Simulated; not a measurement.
# MoCl+ (septet): correlated methods under varied settings

What do other methods and options give for MoCl+ (septet) at this geometry, and how long do they take?

Computed with an electronic-structure code, Gaussian basis. Level: the settings change from run to run.

21 further runs of the same task are left out: 8 for a known fault of the program, 5 that didn't finish, 8 set aside as unsound or not needed.

**1. The system**

The geometry is a PBE0/def2-TZVP stationary point (not a proven minimum) of the parent state, kept for this charge and spin. No spin-orbit coupling is included. Elements past krypton take def2 core potentials.

2 atoms, charge 1, spin multiplicity 7.

Atoms are counted from 1 here; the program's logs count them from 0.

Bond lengths: Mo1–Cl2 2.281 Å.

**2. NEVPT2(10,8)/def2-SVP**

Input file in.yaml:

```yaml
crystal:
  periodic: [false, false, false]
  atoms:
    - {symbol: Mo, position_ang: [0.000000, 0.000000, 0.000000]}
    - {symbol: Cl, position_ang: [0.000000, 0.000000, 2.280600]}
basis:
  gaussian: {orbitals: def2-SVP}
total_charge: 1
magnetization: {spin_polarized: false, initial_magnetization: 6}
correlation: {method: sc_nevpt2, electrons: outside_noble_gas, active_space: {window: {electrons: 10, orbitals: 8}}}
output: {forces: true}
```

Command:

```
> dft run in.yaml --threads 1 --pin off --events-out ev --progress --plain --max-ram 2393MiB
```

The program printed:

```text
Functional definition: HF
  name "HF"
  cite "Fock, Z. Phys. 61, 126 (1930) doi:10.1007/BF01340294"
  parent pbe
  exchange = exact_x
  correlation = 0
485 factors; integrals over basis functions are off by at most 1.0e-3 eV
mean field evaluation 1: about -14328.4694 eV, gradient 1.5e1 eV
mean field evaluation 2: about -14328.5756 eV, gradient 1.5e1 eV
mean field evaluation 4: about -14329.4728 eV, gradient 3.0e0 eV
mean field evaluation 8: about -14329.5347 eV, gradient 6.1e-1 eV
mean field evaluation 16: about -14329.5424 eV, gradient 4.0e-6 eV
mean field evaluation 32: about -14328.7594 eV, gradient 8.7e-3 eV
mean field evaluation 64: about -14329.5418 eV, gradient 3.1e-1 eV
mean field -14329.54242563 eV, -526.6009712291 hartree, gradient 4.0e-6 eV, S^2 12.000000; 9 other end points of the search recorded, 0 dependent functions left out
reference -14329.54242563 eV, -526.6009712291 hartree; 18, 12 occupied and 31, 37 virtual orbitals, 485 factors
state -14329.54392550 eV, -526.6010263484 hartree
state -14329.54392550 eV, -526.6010263484 hartree; corrected -14333.76336430 eV, -526.7560878641 hartree
WARN: 2 active orbitals are nearly empty or full. The corrections depend on them more than the energy does, and are more stable in an active space without them
the calculation of the forces begins
Total energy: -14333.76336430 eV, -526.7560878641 hartree
Atom 0 at     0.000000     0.000000     0.000000 Å, force    -0.000000    -0.000000    -4.406655 eV/Å
Atom 1 at     0.000000     0.000000     2.280600 Å, force     0.000000     0.000000     4.406655 eV/Å
Dipole moment:    -0.000000     0.000000    -0.242863 e Å
```

Wall time 3.9 s (1 thread of Arm Neoverse V1, shared host).

From the report: 7 determinants; active occupations 2.00, 2.00, 1.00, 1.00, 1.00, 1.00, 1.00, 1.00. The report marks this result as in doubt.

**3. BCCD(T) on ROHF/def2-SVP**

Input file in.yaml:

```yaml
crystal:
  periodic: [false, false, false]
  atoms:
    - {symbol: Mo, position_ang: [0.000000, 0.000000, 0.000000]}
    - {symbol: Cl, position_ang: [0.000000, 0.000000, 2.280600]}
basis:
  gaussian: {orbitals: def2-SVP, fitting: {mean_field: def2-universal-jkfit}}
total_charge: 1
magnetization: {spin_polarized: false, initial_magnetization: 6}
correlation: {method: bccd_t, electrons: valence}
accuracy: high
scf: {omitted_lower_state_checks: [cluster_reference]}
```

The command is unchanged.

The program printed, shortened:

```text
Functional definition: HF
  name "HF"
  cite "Fock, Z. Phys. 61, 126 (1930) doi:10.1007/BF01340294"
  parent pbe
[...]
383 factors; integrals over basis functions are off by at most 3.1e-2 eV
[...]
mean field -14329.54190257 eV, -526.6009520071 hartree, gradient 1.6e-8 eV, S^2 12.000000; 8 other end points of the search recorded, 0 dependent functions left out
5 core orbitals not correlated: weight in the atoms' cores, before any rotation towards them, 1.000 or more for the frozen orbitals, at most 0.000 for the correlated occupied ones
reference -14329.54190257 eV, -526.6009520071 hartree; 13, 7 occupied and 31, 37 virtual orbitals, 383 factors
second order -8.42441500 eV of doubles, -0.12455581 eV of singles
cycle   1  -8.88778299 eV  change   -3.4e-1 eV  update   6.0e-2
[...]
cycle  27  -9.04794733 eV  change  -3.6e-11 eV  update  8.1e-10
perturbative correction -0.18101439 eV, -0.0066521560 hartree
Total energy: -14338.77086429 eV, -526.9401100947 hartree
Checks for a lower state left out: cluster_reference
```

It took 5.5 s on 1 thread of Arm Neoverse V1, shared host.

From the report: correlation -9.2290 eV; largest double amplitude 0.04.

**4. CCSD(T)/def2-SVP**

Input file in.yaml:

```yaml
crystal:
  periodic: [false, false, false]
  atoms:
    - {symbol: Mo, position_ang: [0.000000, 0.000000, 0.000000]}
    - {symbol: Cl, position_ang: [0.000000, 0.000000, 2.280600]}
basis:
  gaussian: {orbitals: def2-SVP}
total_charge: 1
magnetization: {spin_polarized: false, initial_magnetization: 6}
hamiltonian: {xc: {name: PBE0}}
correlation: {method: ccsd_t, electrons: valence}
output: {forces: true}
```

Launched as before.

The program printed, shortened:

```text
Functional definition: PBE0
  name "PBE0"
  cite "Adamo & Barone, J. Chem. Phys. 110, 6158 (1999) doi:10.1063/1.478522"
  cite "Perdew, Burke & Ernzerhof, Phys. Rev. Lett. 77, 3865 (1996) doi:10.1103/PhysRevLett.77.3865"
  parent pbe
[...]
485 factors; integrals over basis functions are off by at most 1.0e-3 eV
[...]
mean field -14358.24591754 eV, -527.6558051009 hartree, gradient 3.9e-6 eV, S^2 12.000000; 2 other end points of the search recorded, 0 dependent functions left out
[...]
5 core orbitals not correlated: weight in the atoms' cores, before any rotation towards them, 1.000 or more for the frozen orbitals, at most 0.000 for the correlated occupied ones
reference -14329.30742317 eV, -526.5923350479 hartree; 13, 7 occupied and 31, 37 virtual orbitals, 485 factors
second order -8.63176337 eV of doubles, -0.26167411 eV of singles
cycle   1  -9.08130153 eV  change   -1.9e-1 eV  update   5.2e-2
[...]
cycle  17  -9.24390182 eV  change   -3.6e-7 eV  update   3.8e-7
perturbative correction -0.18004099 eV, -0.0066163845 hartree
[...]
Total energy: -14338.73136598 eV, -526.9386585586 hartree
Atom 0 at     0.000000     0.000000     0.000000 Å, force    -0.000000    -0.000000    -4.161656 eV/Å
Atom 1 at     0.000000     0.000000     2.280600 Å, force     0.000000    -0.000000     4.161656 eV/Å
Dipole moment:    -0.000000     0.000000    -0.201500 e Å
```

Run time: 17 s. Hardware: 1 thread of Arm Neoverse V1, shared host.

From the report: correlation -9.4239 eV; T1 0.013; largest double amplitude 0.04. The orbitals are Kohn-Sham ones, so correlation energy and T1 don't compare with those on Hartree-Fock orbitals.

**5. All runs side by side**

 † marks a result that the program doubts.

| level | correlated | functions | energy (eV) | time |
| --- | --- | --- | --- | --- |
| NEVPT2(10,8)/def2-SVP † | outside noble gas | 49 | -14333.7634 | 3.9 s |
| BCCD(T) on ROHF/def2-SVP | valence | 49 | -14338.7709 | 5.5 s |
| CCSD(T)/def2-SVP (on PBE0 orbitals) | valence | 49 | -14338.7314 | 17 s |

**6. Summary of results**

| quantity | value |
| --- | --- |
| runs | 3 |
| quickest | NEVPT2(10,8)/def2-SVP †, 3.9 s |
| slowest | CCSD(T)/def2-SVP (on PBE0 orbitals), 17 s |

**Reading.** Total energies in different bases, with other cores or another treatment of relativity can't be set against each other. CCSD(T)/def2-SVP (on PBE0 orbitals) took 4 times as long as NEVPT2(10,8)/def2-SVP †; the jobs differ in more than the method.
